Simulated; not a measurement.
# CH₁₂GaGe₂NOSn: one molecule under many settings, part 2 of 2

Gaussian basis; the settings change from run to run. The steps go on from the part before.

## Step 9: rPW86-PBE/x2c-TZVPPall

Set apart from the defaults: D3(BJ) with three-body dispersion.

Input file in.yaml:

```yaml
crystal:
  periodic: [false, false, false]
  atoms:
    - {symbol: C, position_ang: [1.268374, -0.687274, 1.685651]}
    - {symbol: N, position_ang: [0.734088, -0.554353, 0.345939]}
    - {symbol: Ge, position_ang: [0.903907, -1.981369, -0.872034]}
    - {symbol: Ga, position_ang: [-0.759310, -1.320643, -2.557849]}
    - {symbol: Ge, position_ang: [0.090020, 1.027201, -0.216904]}
    - {symbol: O, position_ang: [-1.126363, 0.479560, -1.507940]}
    - {symbol: Sn, position_ang: [-1.201933, 2.320295, 1.650050]}
    - {symbol: H, position_ang: [2.357749, -0.558109, 1.728445]}
    - {symbol: H, position_ang: [0.828933, 0.047987, 2.373220]}
    - {symbol: H, position_ang: [1.037074, -1.677538, 2.091662]}
    - {symbol: H, position_ang: [0.604406, -3.215949, 0.015256]}
    - {symbol: H, position_ang: [2.410409, -2.098143, -1.231732]}
    - {symbol: H, position_ang: [-0.254847, -0.670400, -3.905380]}
    - {symbol: H, position_ang: [-2.163918, -2.021698, -2.497225]}
    - {symbol: H, position_ang: [1.041353, 1.905123, -1.076107]}
    - {symbol: H, position_ang: [-1.290507, 1.165813, -2.162292]}
    - {symbol: H, position_ang: [-0.120056, 3.156234, 2.669914]}
    - {symbol: H, position_ang: [-2.128985, 1.229288, 2.570927]}
    - {symbol: H, position_ang: [-2.230393, 3.453983, 0.896420]}
basis:
  gaussian: {orbitals: x2c-TZVPPall}
hamiltonian: {xc: {name: rPW86-PBE}, dispersion: d3bjatm}
output: {forces: true}
```

Command:

```console
$ dft run in.yaml --threads 4 --pin off --events-out ev --progress --plain --max-ram 66560MiB --backend cuda --devices 0, --max-vram 37GiB
```

The program printed, cut to the lines that bear on the results:

```text
Functional definition: rPW86-PBE
  name "rPW86-PBE"
  cite "Murray, Lee & Langreth, J. Chem. Theory Comput. 5, 2754 (2009) doi:10.1021/ct900365q"
  cite "Perdew, Burke & Ernzerhof, Phys. Rev. Lett. 77, 3865 (1996) doi:10.1103/PhysRevLett.77.3865"
  parent pbe
[...]
2884 factors; their error is unknown
[...]
mean field -340092.98219493 eV, -12498.1865723608 hartree, gradient 1.7e-5 eV, S^2 0.000000; 0 other end points of the search recorded, 0 dependent functions left out
[...]
reference -340092.98237198 eV, -12498.1865788672 hartree; 89, 89 occupied and 376, 376 virtual orbitals, 2884 factors
Total energy: -340093.56654634 eV, -12498.2080468790 hartree
Relativity: scalar
Atom 0 at     1.268374    -0.687274     1.685651 Å, force     0.122294    -0.029451     0.321823 eV/Å
Atom 1 at     0.734088    -0.554353     0.345939 Å, force     0.034145    -0.138148     0.184766 eV/Å
[...]
Atom 9 at     1.037074    -1.677538     2.091662 Å, force    -0.019437    -0.103843     0.047065 eV/Å
Atom 10 at     0.604406    -3.215949     0.015256 Å, force    -0.001111    -0.082763     0.103590 eV/Å
Atom 11 at     2.410409    -2.098143    -1.231732 Å, force     0.144946    -0.012102     0.000989 eV/Å
Atom 12 at    -0.254847    -0.670400    -3.905380 Å, force    -0.008146    -0.013993     0.035226 eV/Å
Atom 13 at    -2.163918    -2.021698    -2.497225 Å, force     0.033614     0.031214     0.014564 eV/Å
Atom 14 at     1.041353     1.905123    -1.076107 Å, force     0.102297     0.074790    -0.124047 eV/Å
Atom 15 at    -1.290507     1.165813    -2.162292 Å, force    -0.064305     0.299246    -0.283555 eV/Å
Atom 16 at    -0.120056     3.156234     2.669914 Å, force     0.157170     0.141293     0.167321 eV/Å
Atom 17 at    -2.128985     1.229288     2.570927 Å, force    -0.151756    -0.162581     0.148864 eV/Å
Atom 18 at    -2.230393     3.453983     0.896420 Å, force    -0.160295     0.174512    -0.112051 eV/Å
Dipole moment:     0.024741     0.646211     0.370631 e Å
```

Run time: 9 s. Hardware: 1 × H100 (card shared with other runs) with 4 threads of AMD EPYC 7R13, shared host; peak host memory 1.2 GiB.

Largest force 0.824 eV/Å, dipole 3.58 D.

## Step 10: RPBE/def2-TZVPD

This run has charge +1, multiplicity 2, atoms shaken by 0.15 Å.

Input file in.yaml:

```yaml
crystal:
  periodic: [false, false, false]
  atoms:
    - {symbol: C, position_ang: [1.058613, -0.758585, 1.614802]}
    - {symbol: N, position_ang: [0.838906, -0.700916, 0.184364]}
    - {symbol: Ge, position_ang: [0.937736, -2.081212, -0.815912]}
    - {symbol: Ga, position_ang: [-0.584248, -1.129735, -2.625652]}
    - {symbol: Ge, position_ang: [0.098473, 0.937679, -0.091724]}
    - {symbol: O, position_ang: [-1.080580, 0.592740, -1.477070]}
    - {symbol: Sn, position_ang: [-1.163830, 2.468024, 1.691093]}
    - {symbol: H, position_ang: [2.250239, -0.794091, 1.923402]}
    - {symbol: H, position_ang: [0.741631, 0.042188, 2.479410]}
    - {symbol: H, position_ang: [1.081066, -1.908479, 1.927859]}
    - {symbol: H, position_ang: [0.782122, -3.305778, -0.022337]}
    - {symbol: H, position_ang: [2.550111, -1.984387, -1.349603]}
    - {symbol: H, position_ang: [-0.191201, -0.741751, -4.113989]}
    - {symbol: H, position_ang: [-2.162787, -2.182962, -2.749698]}
    - {symbol: H, position_ang: [1.217465, 2.023896, -1.087988]}
    - {symbol: H, position_ang: [-1.390060, 0.997424, -2.365391]}
    - {symbol: H, position_ang: [-0.035624, 3.238342, 2.328512]}
    - {symbol: H, position_ang: [-2.135576, 1.073093, 2.470083]}
    - {symbol: H, position_ang: [-2.127748, 3.450717, 0.819578]}
basis:
  gaussian: {orbitals: def2-TZVPD}
total_charge: 1
magnetization: {spin_polarized: true, initial_magnetization: 1}
hamiltonian: {xc: {name: RPBE}}
output: {forces: true}
```

Same command.

The program printed, cut to the lines that bear on the results:

```text
Functional definition: RPBE
  name "RPBE"
  cite "Hammer, Hansen & Nørskov, Phys. Rev. B 59, 7413 (1999) doi:10.1103/PhysRevB.59.7413"
  cite "Perdew, Burke & Ernzerhof, Phys. Rev. Lett. 77, 3865 (1996) doi:10.1103/PhysRevLett.77.3865"
[...]
2675 factors; their error is unknown
[...]
mean field -176000.95462228 eV, -6467.9157846369 hartree, gradient 8.8e-5 eV, S^2 0.755489; 3 other end points of the search recorded, 0 dependent functions left out
[...]
reference -176000.95470923 eV, -6467.9157878322 hartree; 75, 74 occupied and 365, 366 virtual orbitals, 2675 factors
Total energy: -176000.95470923 eV, -6467.9157878322 hartree
Atom 0 at     1.058613    -0.758585     1.614802 Å, force     3.852181    -2.377536     3.652524 eV/Å
Atom 1 at     0.838906    -0.700916     0.184364 Å, force    -0.316665     4.023838     4.498494 eV/Å
[...]
Atom 9 at     1.081066    -1.908479     1.927859 Å, force    -1.287119     1.895134     0.076372 eV/Å
Atom 10 at     0.782122    -3.305778    -0.022337 Å, force    -0.234560    -1.241733     0.877870 eV/Å
Atom 11 at     2.550111    -1.984387    -1.349603 Å, force    -1.366046    -0.148386     0.113697 eV/Å
Atom 12 at    -0.191201    -0.741751    -4.113989 Å, force     0.160862     0.386087     0.312701 eV/Å
Atom 13 at    -2.162787    -2.182962    -2.749698 Å, force     1.428343     0.911311     0.477802 eV/Å
Atom 14 at     1.217465     2.023896    -1.087988 Å, force    -1.000417    -1.388056     1.279818 eV/Å
Atom 15 at    -1.390060     0.997424    -2.365391 Å, force     0.826179     0.353211     2.159636 eV/Å
Atom 16 at    -0.035624     3.238342     2.328512 Å, force     3.091200     1.927639     2.084110 eV/Å
Atom 17 at    -2.135576     1.073093     2.470083 Å, force     0.815535     1.319535    -0.340016 eV/Å
Atom 18 at    -2.127748     3.450717     0.819578 Å, force    -0.824971     0.668901    -0.811873 eV/Å
Dipole moment:     0.204465     0.080646     0.443540 e Å
```

Wall time 15 s (1 × H100 (card shared with other runs) with 4 threads of AMD EPYC 7R13, shared host); peak host memory 1.1 GiB.

Largest force 6.044 eV/Å, ⟨S²⟩ 0.755.

## Step 11: The runs in one table

| level | charge | multiplicity | geometry | functions | energy (eV) | time |
| --- | --- | --- | --- | --- | --- | --- |
| LC-wPBE/def2-mTZVP | 0 | 1 | shaken | 242 | -175992.143 | 32 s |
| PBE0-DH/x2c-TZVPPall | 0 | 1 | relaxed | 465 | -339917.840 | 18 s |
| MP2/ANO-RCC-VTZP | 0 | 3 | relaxed | 455 | -339789.537 | 98 s |
| PBE0-DH/def2-TZVPD | 0 | 1 | relaxed | 440 | -175982.297 | 13 s |
| PBE-QIDH/def2-mTZVPP | 0 | 1 | scaled | 271 | -175937.916 | 6 s |
| revPBE/x2c-TZVPPall | 0 | 1 | relaxed | 465 | -339954.166 | 11 s |
| wPBEh/def2-TZVP | -1 | 2 | relaxed | 359 | -175992.084 | 16 s |
| rPW86-PBE/x2c-TZVPPall | 0 | 1 | relaxed | 465 | -340093.567 | 9 s |
| RPBE/def2-TZVPD | 1 | 2 | shaken | 440 | -176000.955 | 15 s |

## Step 12: Results

This closing draws on all 2 parts.

| quantity | value |
| --- | --- |
| runs | 9 |
| quickest | PBE-QIDH/def2-mTZVPP, 6 s |
| slowest | MP2/ANO-RCC-VTZP, 98 s |
| spread of total energies, same state and geometry | 164111.3 eV |
| dipole, same state and geometry | 3.58 to 3.73 D |

**Reading.** Run time spans a factor of 16, from PBE-QIDH/def2-mTZVPP to MP2/ANO-RCC-VTZP. The jobs differ in tasks and options as well as level. Total energies at one charge and spin differ by 164111 eV between levels, so only differences within one level mean anything. Some of these runs are scalar-relativistic and others not, which shifts the totals of all-electron atoms past neon by eV; core potentials, where a basis has them, take the core out of the total altogether. At the PBE0-D4/def2-TZVP geometry and in the same state, runs without warnings or point charges leave forces up to 0.82 eV/Å (rPW86-PBE/x2c-TZVPPall), against 6.0 eV/Å where the atoms were moved. At that geometry and state the dipole changes by 4 % between the lowest and highest value.
